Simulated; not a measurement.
**Pb: response to strain**

Aim: deform Pb (equal xx and yy strain of +1 %) and compute stress, forces and field gradients with LAPW, PAW and all-electron datasets made for the crystal.

Program: an electronic-structure code. Level of theory: DFT LDA, scalar-relativistic. These are calculated values, not measurements.

## 1. The structure to begin with

It takes space group Fd-3m (No. 227, cubic). Conventional cell: a = 6.878 Å, b = 6.878 Å, c = 6.878 Å, α = 90.00°, β = 90.00°, γ = 90.00°. Pb (site symmetry -43m) is surrounded by 4 Pb at 2.98 Å.

Coordinates:

```cif
data_structure
_symmetry_space_group_name_H-M 'Fd-3m:1'
_symmetry_Int_Tables_number 227
_cell_length_a 6.8780
_cell_length_b 6.8780
_cell_length_c 6.8780
_cell_angle_alpha 90.000
_cell_angle_beta 90.000
_cell_angle_gamma 90.000
_cell_volume 325.38
loop_
_atom_site_label
_atom_site_type_symbol
_atom_site_symmetry_multiplicity
_atom_site_Wyckoff_symbol
_atom_site_fract_x
_atom_site_fract_y
_atom_site_fract_z
_atom_site_occupancy
Pb1 Pb 8 b 0.00000 0.00000 0.50000 1
```

The file gives the conventional cell by its symmetry; the runs use the cell typed in the input.

Atoms are numbered in the order of the input: Pb1, Pb2.

## 2. After the deformation

Space group Fd-3m before, I4_1/amd after.

## 3. Full-potential LAPW

Contents of input.yaml:

```yaml
crystal:
  lattice:
    - [0.0, 3.4733900561, 3.4390000555]
    - [3.4733900561, 0.0, 3.4390000555]
    - [3.4733900561, 3.4733900561, 0.0]
  atoms:
    - { symbol: Pb, position: [0.0, 0.0, 0.0] }
    - { symbol: Pb, position: [0.25, 0.25, 0.25] }
kpoints:
  mp_grid: { grid: [8, 8, 8] }
  band_path:
    path:
      - [0.0, 0.0, 0.0]
      - [0.0, 0.5, 0.5]
      - [0.25, 0.75, 0.5]
      - [0.0, 0.5, 0.0]
      - [0.0, 0.0, 0.0]
      - [0.5, 0.5, 0.0]
      - [0.3775125, 0.6224875, 0.0]
      - [-0.3775125, 0.3775125, 0.0]
      - [0.0, 0.0, 0.0]
    npoints: 5
scf:
  occupations: { method: fermi_dirac, width: 0.05 }
hamiltonian:
  xc: lda
  pseudopotentials: { kind: all_electron, lapw: { basis_error: 0.00025 } }
output:
  forces: true
  stress: true
  eigenvalues: true
```

Launch:

```console
$ dft run input.yaml --threads 1 --pin off --max-ram 3072MiB --backend cpu --events-out ev --progress --plain --runs-dir out
```

Log, cut to the lines that bear on the results:

```text
LAPW: plane waves up to 8.303 Å⁻¹, error target 2.5e-4 eV per atom; small_component_spin mean_spin; Pb in spheres of 1.499 Å, 36 of its electrons in bands, Dirac shells []
[...]
Pseudopotentials: kind: all_electron
Pseudopotential: Pb, LAPW, valence charge 36, Koelling and Harmon's equation, gaussian nucleus
Functional definition: SPW92
[...]
Crystal: 2 atoms, lattice volume = 82.979 Å³
Basis set: ecut = 262.63183285741906 eV, 829 PW (Γ), exchange–correlation at level 2
Bands: 44, of which v1, the nominal top of the filled ones, is band 36 counted from 1 (35 counted from 0)
Symmetry: 16 space group operations
Space group: I41/amd (ITA 141), of the structure as read, at distance tolerance 4.4e-5 Å
k-points: 59 of 512
[...]
SCF iter   1: F=—  HF=-1135524.947553 eV  |F-HF|=—  |Δ(HF+E_count)|=         —  Δρ=1.09e-2  dr2=1.39e-1  ethr=1.92e-4  ⟨swp⟩=2.9  Hψ=15976  notcnv=0
[...]
the basis was enlarged: its passes take 215.7 KiB over the memory plan, 1 of 1 planned eigensolver slots
[...]
SCF iter   7: F=-1135524.890955 eV  HF=-1135524.890955 eV  |F-HF|=6.98e-10  |Δ(HF+E_count)|=   1.79e-8  Δρ=1.06e-6  dr2=9.25e-10  ethr=5.53e-11  ⟨swp⟩=3.0  Hψ=7456  notcnv=0
[...]
NSCF: frozen V_eff on 41 k-points
SCF converged after 7 iterations
Free energy (F): -1135524.890955 eV
[...]
E sigma→0 (E₀):  -1135524.888859 eV
Entropy (-TS):   -0.004192 eV (-2.096 meV/atom)
Fermi energy:    9.965685 eV
[...]
--- Forces (eV/Å), atoms counted from 1 ---
  atom   1  Pb     0.00000000     0.00000000     0.00000000
  atom   2  Pb    -0.00000000     0.00000000     0.00000000
[...]
--- Stress (GPa, compression-positive) ---
       -1.353896       0.000000       0.000000
        0.000000      -1.353896       0.000000
        0.000000       0.000000      -1.233121
  P = ⅓ Tr σ = -1.3136 GPa (-13.136 kbar)
--- Band table (eV; the first three rows and the last of 59) ---
[...]
```

Run time: 29 s. Hardware: 1 thread of Intel Xeon Platinum 8488C (Sapphire Rapids), shared host; peak memory 0.54 GiB.

This run gives: pressure -1.31 GPa; no gap.

## 4. PAW on the default files

Contents of input.yaml:

```yaml
crystal:
  lattice:
    - [0.0, 3.4733900561, 3.4390000555]
    - [3.4733900561, 0.0, 3.4390000555]
    - [3.4733900561, 3.4733900561, 0.0]
  atoms:
    - { symbol: Pb, position: [0.0, 0.0, 0.0] }
    - { symbol: Pb, position: [0.25, 0.25, 0.25] }
kpoints:
  mp_grid: { grid: [8, 8, 8] }
scf:
  occupations: { method: fermi_dirac, width: 0.05 }
hamiltonian:
  xc: lda
  pseudopotentials: { kind: paw }
output:
  forces: true
  stress: true
  eigenvalues: true
  efg: { contact_densities: true }
```

Launch:

```console
$ dft run input.yaml --threads 1 --pin off --max-ram 3072MiB --backend cpu --events-out ev --progress --plain --runs-dir out
```

Log, cut to the lines that bear on the results:

```text
Pb: output.efg is read without spin–orbit coupling, which moves field gradients at and beside such atoms by some per cent and up to a factor of two; PAW files take it under magnetization.noncollinear and magnetization.spin_orbit
[...]
Pseudopotentials: kind: paw
Pseudopotential: Pb, paw, valence charge 14, recommended cutoff 420 eV (normal)
[... 1 set-up line as earlier in the session ...]
[...]
Crystal: 2 atoms, lattice volume = 82.979 Å³
Basis set: ecut = 420 eV, 1639 PW (Γ)
Bands: 18, of which v1, the nominal top of the filled ones, is band 14 counted from 1 (13 counted from 0)
[... 2 set-up lines as earlier in the session ...]
k-points: 59 of 512
[...]
SCF iter   1: F=—  HF=-23204.078593 eV  |F-HF|=—  |Δ(HF+E_count)|=         —  Δρ=3.87e-3  dr2=9.25e-3  ethr=1.77e-3  ⟨swp⟩=6.2  Hψ=5575  notcnv=0
[...]
  atom   1  Pb    -0.00000000     0.00000000     0.00000000
  atom   2  Pb    -0.00000000     0.00000000     0.00000000
[...]
--- Stress (GPa, compression-positive) ---
       -1.359104       0.000000       0.000000
        0.000000      -1.359104       0.000000
        0.000000       0.000000      -1.238288
  P = ⅓ Tr σ = -1.3188 GPa (-13.188 kbar)
--- PAW observables at the nuclei: V_zz in 10²¹ V/m², potentials from the cell's mean, atoms counted from 1 ---
  atom   1  Pb V_zz =    +0.852610   η = 0.0000   by run symmetry: allowed
            electrostatic potential = -17476.553361 V   contact ρ = 16468875.002207 e/Å³
  atom   2  Pb V_zz =    +0.852610   η = 0.0000   by run symmetry: allowed
            electrostatic potential = -17476.553361 V   contact ρ = 16468875.002207 e/Å³
--- Band table (eV; the first three rows and the last of 59) ---
  k-point 0: bands = ["-10.5995", "-10.5938", "-10.5938", "-10.5207", "-10.5179", "-10.1105", "-10.1105", "-10.1031", "-10.0876", "-10.0831", "-4.5875", "2.3428", "6.8516", "6.8516", "6.9127", "8.8353", "8.8781", "8.8781"]
[...]
```

Run time: 4.3 s. Hardware: 1 thread of Intel Xeon Platinum 8488C (Sapphire Rapids), shared host; peak memory 0.46 GiB.

In short: pressure -1.32 GPa; no gap; Vzz Pb1 0.85 (η = 0.00) (10²¹ V/m²).

## 5. All-electron PAW on datasets made for the crystal

Edit input.yaml of step 4 so:

```diff
@@ -14,3 +14,3 @@
   xc: lda
-  pseudopotentials: { kind: paw }
+  pseudopotentials: { kind: all_electron, datasets: crystal }
 output:
```

Launch:

```console
$ dft run input.yaml --threads 1 --pin off --max-ram 3072MiB --backend cpu --events-out ev --progress --plain --runs-dir out
```

Log, cut to the lines that bear on the results:

```text
[...]
band count auto-derived: 19 (N_el = 28.0; filled up to band 14; 18 by the electrons, moments and atoms)
Pb: output.efg is read without spin–orbit coupling, which moves field gradients at and beside such atoms by some per cent and up to a factor of two; PAW files take it under magnetization.noncollinear and magnetization.spin_orbit
[...]
[... 1 set-up line as earlier in the session ...]
Pseudopotential: Pb, paw, valence charge 14, recommended cutoff 240 eV (normal), Koelling and Harmon's equation, gaussian nucleus
[... 1 set-up line as earlier in the session ...]
[...]
Crystal: 2 atoms, lattice volume = 82.979 Å³
Basis set: ecut = 240 eV, 725 PW (Γ)
Bands: 19, of which v1, the nominal top of the filled ones, is band 14 counted from 1 (13 counted from 0)
[... 2 set-up lines as earlier in the session ...]
k-points: 59 of 512
[...]
  atom   1  Pb     0.00000000     0.00000000     0.00000000
  atom   2  Pb     0.00000000     0.00000000     0.00000000
[...]
--- Stress (GPa, compression-positive) ---
       -1.353983       0.000000       0.000000
        0.000000      -1.353983       0.000000
        0.000000       0.000000      -1.233223
  P = ⅓ Tr σ = -1.3137 GPa (-13.137 kbar)
--- PAW observables at the nuclei: V_zz in 10²¹ V/m², potentials from the cell's mean, atoms counted from 1 ---
  atom   1  Pb V_zz =    +0.854967   η = 0.0000   by run symmetry: allowed
            electrostatic potential = -17469.815337 V   contact ρ = 16457097.587374 e/Å³
  atom   2  Pb V_zz =    +0.854967   η = 0.0000   by run symmetry: allowed
            electrostatic potential = -17469.815337 V   contact ρ = 16457097.587374 e/Å³
--- Band table (eV; the first three rows and the last of 59) ---
  k-point 0: bands = ["-7.1595", "-7.1536", "-7.1536", "-7.0804", "-7.0775", "-6.6701", "-6.6701", "-6.6628", "-6.6468", "-6.6426", "-1.1483", "5.7865", "10.2907", "10.2907", "10.3518", "12.2747", "12.3175"]
[...]
```

It took 6.4 s on 1 thread of Intel Xeon Platinum 8488C (Sapphire Rapids), shared host; peak memory 0.46 GiB.

Read from it: pressure -1.31 GPa; no gap; Vzz Pb1 0.85 (η = 0.00) (10²¹ V/m²).

## 6. Stress and forces compared

Stress (GPa, compression positive):

| method | xx | yy | zz | yz | xz | xy |
| --- | --- | --- | --- | --- | --- | --- |
| LAPW | -1.35 | -1.35 | -1.23 | 0.00 | 0.00 | 0.00 |
| PAW | -1.36 | -1.36 | -1.24 | 0.00 | 0.00 | 0.00 |
| crystal datasets | -1.35 | -1.35 | -1.23 | 0.00 | 0.00 | 0.00 |

| method | pressure (GPa) | Vzz Pb1 (10²¹ V/m²) | SCF cycles, all passes |
| --- | --- | --- | --- |
| LAPW | -1.31 | – | 7 |
| PAW | -1.32 | 0.85 | 6 |
| crystal datasets | -1.31 | 0.85 | 9 |

## 7. Results

```
                                 quantity                                              value
                                 pressure  LAPW -1.31, PAW -1.32, crystal datasets -1.31 GPa
largest shear or deviatoric stress (LAPW)                                           0.08 GPa
```

What this shows: The largest part of the stress beyond the pressure is 0.08 GPa in size, in the zz component; the atoms are carried along and not relaxed. No run of the undeformed cell stands beside it, so the pressure holds what the given cell had before the change. PAW: stress within 0.01 GPa of LAPW. Crystal datasets: stress within 0.01 GPa of LAPW. Spin-orbit coupling is left out, though the cell holds Pb; in elements this heavy it can shift bands and gaps by tenths of an eV.
